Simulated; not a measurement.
# HfTaN2 (R-3m): further runs, part 2 of 3

## Step 3: Band structure, r2SCAN+U

The input, input.yaml:

```yaml
crystal:
  lattice:
    - [1.5863159867, 0.915859962, 5.1343890851]
    - [-1.5863159867, 0.915859962, 5.1343890851]
    - [0.0, -1.8317199239, 5.1343890851]
  atoms:
    - { symbol: Ta, position: [0.5, 0.5, 0.5] }
    - { symbol: Hf, position: [0.0, 0.0, 0.0] }
    - { symbol: "N", position: [0.749702, 0.749702, 0.749702] }
    - { symbol: "N", position: [0.250298, 0.250298, 0.250298] }
hamiltonian:
  xc: r2scan
  pseudopotentials: { kind: paw }
  hubbard:
    sites:
      - { species: Hf, l: d, u_eff: 6.0 }
      - { species: Ta, l: d, u_eff: 6.0 }
kpoints:
  mp_grid: { grid: [10, 10, 10] }
  band_path:
    path:
      - [[0.0, 0.0, 0.0], [0.5, 0.0, 0.0], [0.5, 0.1878790436, -0.1878790436]]
      - [[0.8121209564, 0.5, 0.1878790436], [0.5, 0.5, 0.5], [0.0, 0.0, 0.0], [0.3439395218, 0.0, -0.3439395218]]
      - [[0.6560604782, 0.3439395218, 0.0], [0.5, 0.5, 0.0], [0.6560604782, 0.6560604782, 0.1878790436], [0.5, 0.5, 0.5]]
      - [[0.5, 0.0, 0.0], [0.8121209564, 0.3439395218, 0.3439395218]]
    npoints: 14
scf:
  occupations: { method: fermi_dirac, width: 0.05 }
  n_extra_bands: 10
output:
  forces: true
  stress: true
  eigenvalues: true
  fatbands: false
  write_density: true
  write_potential: true
  elf: true
  volumetric_format: npy
```

Potentials or basis: built-in PAW.

Run with:

```sh
$ dft run input.yaml --threads 2 --pin off --max-ram 5632MiB --backend cpu --events-out ev --progress --plain --runs-dir out
```

What it wrote:

```text
Warning: RAYON_NUM_THREADS=2 ignored (pool sized by the plan → 2); use --threads N
basis.fft_grid_basis auto: the FFT boxes are laid along the combinations [[1, -1, 0], [0, 1, 0], [0, -1, 1]] of the cell's own vectors, 3.173, 5.451 and 3.173 Å long. The dense box has 24×40×24 points. Along the cell's own vectors, as sized, it would have 40×40×40, 2.78 times as many. Of the 12 symmetry operations that the crystal satisfies within crystal.symmetry.tolerance (time reversal apart; of a slab, those that keep its plane) the dense box along the cell's own vectors carries 12, and the one as laid loses 8 of those. basis.fft_grid_basis: typed keeps the cell's own vectors: state it where this run's energies or levels are differenced outside the engine with another run's, or held beside a run that keeps those vectors. Those combinations have planes normal to reciprocal vector 3, as the cell's own vectors have. Each planar average written beside output.write_density, output.write_potential has a row for each plane of the box: 24. The volumetric files lie along those combinations, not along the cell's own vectors: a cube or XSF file states them, and fields.json those of NumPy files.
Ta: projections on atomic orbitals take those of the free atom [Kr 4d10 4f14] 5s2 5p6 5d3 6s2, of charge +0.00 (hamiltonian.pseudopotentials.projection_atoms); the dataset's partial waves leave at most 6.0e-5 of an orbital's norm unspanned inside its sphere
Hf: projections on atomic orbitals take those of the free atom [Kr 4d10] 4f14 5s2 5p6 5d2 6s2, of charge +0.00 (hamiltonian.pseudopotentials.projection_atoms); the dataset's partial waves leave at most 4.9e-5 of an orbital's norm unspanned inside its sphere
N: projections on atomic orbitals take those of the free atom [He] 2s2 2p3, of charge +0.00 (hamiltonian.pseudopotentials.projection_atoms); the dataset's partial waves leave at most 9.3e-9 of an orbital's norm unspanned inside its sphere
scf.n_extra_bands = 10 over 25 filled bands (N_el = 49.0): the run solves 35 bands
Engine: dft, aarch64-unknown-linux-gnu
Pseudopotentials: kind: paw
Pseudopotential: Ta, paw, valence charge 13, recommended cutoff 500 eV (meta_gga), Ta.paw
Pseudopotential: Hf, paw, valence charge 26, recommended cutoff 500 eV (meta_gga), Hf.paw
Pseudopotential: N, paw, valence charge 5, recommended cutoff 500 eV (meta_gga), N.paw
Functional definition: r2SCAN
  parameter k0 = 0.174
  parameter k1 = 0.065
  parameter a1 = 4.9479
  exchange = r2scan_x(k0 = k0, k1 = k1, a1 = a1)
  correlation = r2scan_c
Crystal: 4 atoms, lattice volume = 44.757 Å³
Basis set: ecut = 500 eV, 1111 PW (Γ), FFT grids on a1−a2, a2, −a2+a3, exchange–correlation on 96×160×96 points (64 copies of the dense FFT grid, shifted against one another)
Bands: 35, of which v1, the nominal top of the filled ones, is band 25 counted from 1 (24 counted from 0)
Symmetry: 12 space group operations
Space group: R-3m (ITA 166), of the structure as read, at distance tolerance 3.6e-5 Å
k-points: 116 of 1000
Non-local potential: Ta, projectors of the file, l = 0: 3, l = 1: 2, l = 2: 2, l = 3: 1
Non-local potential: Hf, projectors of the file, l = 0: 3, l = 1: 2, l = 2: 2, l = 3: 3
Non-local potential: N, projectors of the file, l = 0: 2, l = 1: 2, l = 2: 1
PAW form: soft (Blöchl's): semilocal exchange-correlation on the pseudo side does not see the compensation charge
PAW frozen core: Ta, regenerated for the run's functional (the file was generated under x = pbe(κ = 0.804, μ = 0.2195149727645171), c = pbe(β = 0.06672455060314922))
PAW frozen core: Hf, regenerated for the run's functional (the file was generated under x = pbe(κ = 0.804, μ = 0.2195149727645171), c = pbe(β = 0.06672455060314922))
PAW frozen core: N, regenerated for the run's functional (the file was generated under x = pbe(κ = 0.804, μ = 0.2195149727645171), c = pbe(β = 0.06672455060314922))
PAW one-centre angular grid: Ta, 590 points (default); XC on 160 Gauss nodes
PAW one-centre angular grid: Hf, 974 points (default); XC on 160 Gauss nodes
PAW one-centre angular grid: N, 302 points (default); XC on 160 Gauss nodes
Initial density: superposition of atomic densities (chi_scale 0.1, normalization cell, long waves of neutral atoms under a Hubbard term (reshape's long-wave potential 0.04 eV rms, cloud 2.46 Å wide))
Initial wavefunctions: pseudopotential atomic-orbital guess
Functional: x = r2scan, c = r2scan; τ floored in thin density (d = 2e-4 eV/Å³)
SCF iter   1: F=—  HF=-26440.028343 eV  |F-HF|=—  |Δ(HF+E_count)|=         —  Δρ=8.22e-2  dr2=5.68e0  dr2_τ=6.86e-1  ethr=3.10e-3  ⟨swp⟩=6.0  Hψ=16858  notcnv=0  defer=40
preconditioner: auto → Kerker (q_TF=auto, 2.770 Å⁻¹)  [metal: Δε(μ)=0.030 eV  Ē_g=16.485 eV  σ=0.050 eV  W_gap=0.15  n_scr=16 (ndim 8)  ℏωp=31.9 eV  f_vac=0.000  D(μ)=1.35/eV (n_scr^D=8)]
SCF iter   2: F=—  HF=-26439.660909 eV  |F-HF|=—  |Δ(HF+E_count)|=   3.67e-1  Δρ=4.03e-2  dr2=1.01e0  dr2_τ=1.11e-1  ethr=3.10e-3  ⟨swp⟩=2.0  Hψ=7856  notcnv=0  defer=259
SCF iter   3: F=—  HF=-26439.875756 eV  |F-HF|=—  |Δ(HF+E_count)|=   2.15e-1  Δρ=1.89e-2  dr2=8.29e-2  dr2_τ=9.97e-3  ethr=2.05e-3  ⟨swp⟩=2.1  Hψ=6816  notcnv=0  defer=261
SCF iter   4: F=—  HF=-26439.963856 eV  |F-HF|=—  |Δ(HF+E_count)|=   8.81e-2  Δρ=1.24e-2  dr2=1.05e-1  dr2_τ=5.30e-3  ethr=1.69e-4  ⟨swp⟩=2.0  Hψ=8097  notcnv=0  defer=271
SCF iter   5: F=—  HF=-26439.973779 eV  |F-HF|=—  |Δ(HF+E_count)|=   9.92e-3  Δρ=5.94e-3  dr2=2.63e-2  dr2_τ=1.99e-3  ethr=1.69e-4  ⟨swp⟩=2.2  Hψ=6720  notcnv=0  defer=271
SCF iter   6: F=—  HF=-26439.974953 eV  |F-HF|=—  |Δ(HF+E_count)|=   1.17e-3  Δρ=1.54e-3  dr2=9.05e-4  dr2_τ=3.24e-4  ethr=5.36e-5  ⟨swp⟩=2.0  Hψ=6504  notcnv=0  defer=271
SCF iter   7: F=—  HF=-26439.976036 eV  |F-HF|=—  |Δ(HF+E_count)|=   1.08e-3  Δρ=6.71e-4  dr2=2.28e-4  dr2_τ=1.41e-5  ethr=1.85e-6  ⟨swp⟩=2.0  Hψ=6545  notcnv=0  defer=271
SCF iter   8: F=—  HF=-26439.976215 eV  |F-HF|=—  |Δ(HF+E_count)|=   1.79e-4  Δρ=3.49e-4  dr2=3.30e-5  dr2_τ=3.14e-6  ethr=4.65e-7  ⟨swp⟩=2.0  Hψ=5623  notcnv=0  defer=271
SCF iter   9: F=—  HF=-26439.976351 eV  |F-HF|=—  |Δ(HF+E_count)|=   1.36e-4  Δρ=2.95e-4  dr2=2.95e-5  dr2_τ=1.43e-6  ethr=6.74e-8  ⟨swp⟩=2.0  Hψ=6943  notcnv=0  defer=271
SCF iter  10: F=—  HF=-26439.976596 eV  |F-HF|=—  |Δ(HF+E_count)|=   2.45e-4  Δρ=2.38e-4  dr2=1.85e-5  dr2_τ=8.67e-7  ethr=6.03e-8  ⟨swp⟩=2.5  Hψ=6752  notcnv=0  defer=271
SCF iter  11: F=—  HF=-26439.976810 eV  |F-HF|=—  |Δ(HF+E_count)|=   2.14e-4  Δρ=1.48e-4  dr2=7.06e-6  dr2_τ=2.07e-7  ethr=3.78e-8  ⟨swp⟩=2.9  Hψ=7324  notcnv=0  defer=271
SCF iter  12: F=—  HF=-26439.976901 eV  |F-HF|=—  |Δ(HF+E_count)|=   9.13e-5  Δρ=3.58e-5  dr2=6.38e-7  dr2_τ=6.05e-8  ethr=1.44e-8  ⟨swp⟩=3.0  Hψ=9428  notcnv=0  defer=271
SCF iter  13: F=—  HF=-26439.976901 eV  |F-HF|=—  |Δ(HF+E_count)|=   9.99e-8  Δρ=1.93e-5  dr2=1.29e-7  dr2_τ=2.28e-8  ethr=1.30e-9  ⟨swp⟩=2.1  Hψ=6718  notcnv=0  defer=271
SCF iter  14: F=-26439.976901 eV  HF=-26439.976901 eV  |F-HF|=1.87e-9  |Δ(HF+E_count)|=   7.69e-8  Δρ=6.02e-6  dr2=1.72e-8  dr2_τ=1.34e-9  ethr=2.04e-10  ⟨swp⟩=14.3  Hψ=28267  notcnv=0
SCF 1 converged in 14 iterations: F = -26439.976901 eV  dr2 = 1.72e-8
NSCF: frozen V_eff on 130 k-points
SCF converged after 14 iterations
Free energy (F): -26439.976901 eV
Harris-Foulkes:  -26439.976901 eV  (|F-HF|=1.87e-9)
Internal energy: -26439.965616 eV  (E = F + TS)
E sigma→0 (E₀):  -26439.971258 eV
Entropy (-TS):   -0.011286 eV (-2.821 meV/atom)
Fermi energy:    23.284444 eV
--- Per-component energies (eV) ---
  E_band       = 73.173297
  E_kinetic    = 1060.528932
  E_local      = -5983.845499  (includes V_loc(G=0)·N_el)
  E_nonlocal   = -1142.894655
  E_hartree    = 2762.950674
  E_xc         = -610.866105
  E_vxc        = -688.957523  (∫ρ·V_xc dr)
  E_hubbard    = 12.437869  (on-site DFT+U / exact-exchange correction)
  E_vhub       = 5.828951  (the Hubbard potential's part of the band-sum identity)
  E_paw        = -15633.179984  (= ΣΔE_a)
  E_vpaw       = 1261.599392  (= ΣTr[D̂ρ^β])
  E_aug_tail   = 0.000102  (compensation charges beyond the density's cutoff)
  E_vtau       = 35.012723  (kinetic-family band-sum trace: ∫τ·v_τ [+ j·A + Jᵃ·Aᵃ] dr)
  E_ewald      = -6904.603060
  E_core_change = -0.493888  (= ΣΔE_core)
  E_smearing   = -0.011286  (= −TS)
  E_closure    = 0.000000  (closes the sum)
  Σ components = -26439.976901   (vs F -26439.976901, Δ=0.00e0)
--- Forces (eV/Å), atoms counted from 1 ---
  atom   1  Ta     0.00000000     0.00000000    -0.00000000
  atom   2  Hf    -0.00000000     0.00000000     0.00000000
  atom   3  N      0.00000000    -0.00000000    -0.69952894
  atom   4  N      0.00000000     0.00000000     0.69952894
  max |Σ_I F_I| component: 2.22e-16 eV/Å
--- Stress (GPa, compression-positive) ---
        6.218687       0.000000       0.000000
        0.000000       6.218687      -0.000000
        0.000000      -0.000000       5.731109
  P = ⅓ Tr σ = 6.0562 GPa (60.562 kbar)
--- Band table (eV; the first three rows and the last of 116) ---
  k-point 0: bands = ["-48.2459", "-43.0087", "-14.2346", "-13.9934", "-13.9934", "-11.1521", "-10.7564", "-10.7564", "3.7569", "6.4648", "8.6156", "8.6156", "8.6201", "8.6643", "8.6643", "8.7071", "8.7457", "13.1150", "16.2085", "16.2085", "19.3722", "19.3722", "19.4141", "21.8698", "22.1381", "22.1381", "24.6640", "25.1495", "25.1495", "26.1514", "26.5768", "26.5768", "27.0274", "32.1091", "32.1091"]
  k-point 1: bands = ["-48.2431", "-43.0075", "-14.2128", "-14.0452", "-14.0044", "-11.1405", "-10.8300", "-10.7714", "3.9648", "6.4155", "8.6165", "8.6197", "8.6245", "8.6596", "8.6633", "8.7001", "8.7344", "13.3987", "16.2793", "16.3094", "18.3357", "19.0142", "19.0346", "21.8606", "22.4843", "22.6479", "25.0893", "25.4072", "25.7202", "25.9494", "26.3209", "26.4965", "28.2996", "31.5575", "32.0104"]
  k-point 2: bands = ["-48.2355", "-42.9993", "-14.1783", "-14.1620", "-14.0333", "-11.1136", "-11.0192", "-10.8109", "4.5184", "6.2791", "8.6235", "8.6301", "8.6361", "8.6482", "8.6604", "8.6830", "8.7133", "14.0912", "16.4082", "16.5614", "16.6919", "18.2474", "18.4279", "21.5649", "23.4247", "23.7242", "24.8174", "25.7268", "26.0651", "26.0715", "26.5166", "28.6119", "29.1903", "31.4767", "31.7273"]
  k-point 115: bands = ["-48.2592", "-42.9997", "-14.1838", "-13.9919", "-13.9919", "-11.2388", "-10.7570", "-10.7570", "5.0000", "5.0318", "8.6111", "8.6126", "8.6126", "8.6254", "8.6629", "8.6629", "8.7071", "15.5024", "15.9927", "17.3949", "17.3949", "17.4163", "17.4163", "22.1702", "23.1867", "23.1867", "23.9058", "24.9104", "24.9104", "27.6504", "27.8751", "28.1607", "28.1607", "28.8367", "28.8367"]
Occupation matrices written to <dir>
```

Wall time 33 s (2 threads of Arm Neoverse V1, shared host); peak memory 0.73 GiB.

What came out:

```
Free energy            : -26439.9769 eV
Pressure               : 6.1 GPa
Largest force          : 0.700 eV/Å
Band gap on the k mesh : none (metal or under the smearing width)
```

Forces on the atoms (eV/Å):
```
Ta   0.000  0.000  0.000
Hf   0.000  0.000  0.000
N    0.000  0.000 -0.700
N    0.000  0.000  0.700
```

Stress tensor (GPa, compression positive):
```
6.22 0.00 0.00
0.00 6.22 0.00
0.00 0.00 5.73
```

Levels at the corners of the path, in eV from the Fermi level:
```csv
point,band 20,band 21,band 22,band 23,band 24,band 25,band 26,band 27,band 28,band 29
Γ,-7.08,-3.91,-3.91,-3.87,-1.41,-1.15,-1.15,1.38,1.87,1.87
L,-6.80,-6.73,-6.01,-6.00,-1.99,-0.44,2.31,2.72,4.20,4.73
B1,-6.89,-6.62,-6.28,-6.23,-0.63,-0.28,1.43,3.07,3.77,3.98
B,-6.89,-6.62,-6.28,-6.23,-0.63,-0.28,1.43,3.07,3.77,3.98
Z,-5.89,-5.89,-5.87,-5.87,-1.11,-0.10,-0.10,0.62,1.63,1.63
Γ,-7.08,-3.91,-3.91,-3.87,-1.41,-1.15,-1.15,1.38,1.87,1.87
X,-6.87,-6.59,-6.43,-6.18,-0.66,0.56,0.70,3.12,3.42,4.18
Q,-6.87,-6.59,-6.43,-6.18,-0.66,0.56,0.70,3.12,3.42,4.18
F,-7.00,-6.82,-4.77,-4.72,-4.54,2.12,2.50,3.05,3.78,3.91
P1,-6.98,-6.93,-5.26,-4.89,-3.95,1.86,2.42,2.48,3.99,4.51
Z,-5.89,-5.89,-5.87,-5.87,-1.11,-0.10,-0.10,0.62,1.63,1.63
L,-6.80,-6.73,-6.01,-6.00,-1.99,-0.44,2.31,2.72,4.20,4.73
P,-6.98,-6.93,-5.26,-4.89,-3.95,1.86,2.42,2.48,3.99,4.51
```

Eigenvalues of the final occupation matrices:
| site | spin | trace | eigenvalues |
| --- | --- | --- | --- |
| site 1 | 1 | 1.89 | 0.26 0.26 0.43 0.43 0.53 |
| site 2 | 1 | 1.28 | 0.25 0.25 0.25 0.27 0.27 |

Caveat: spin-orbit coupling is left out, which moves the levels of the heavy elements; U without spin polarisation on a metal has little footing; the PAW data sets come from PBE, with cores solved anew for the run's functional, which leaves a small shift of forces and pressure.

[end of part 2 of 3]
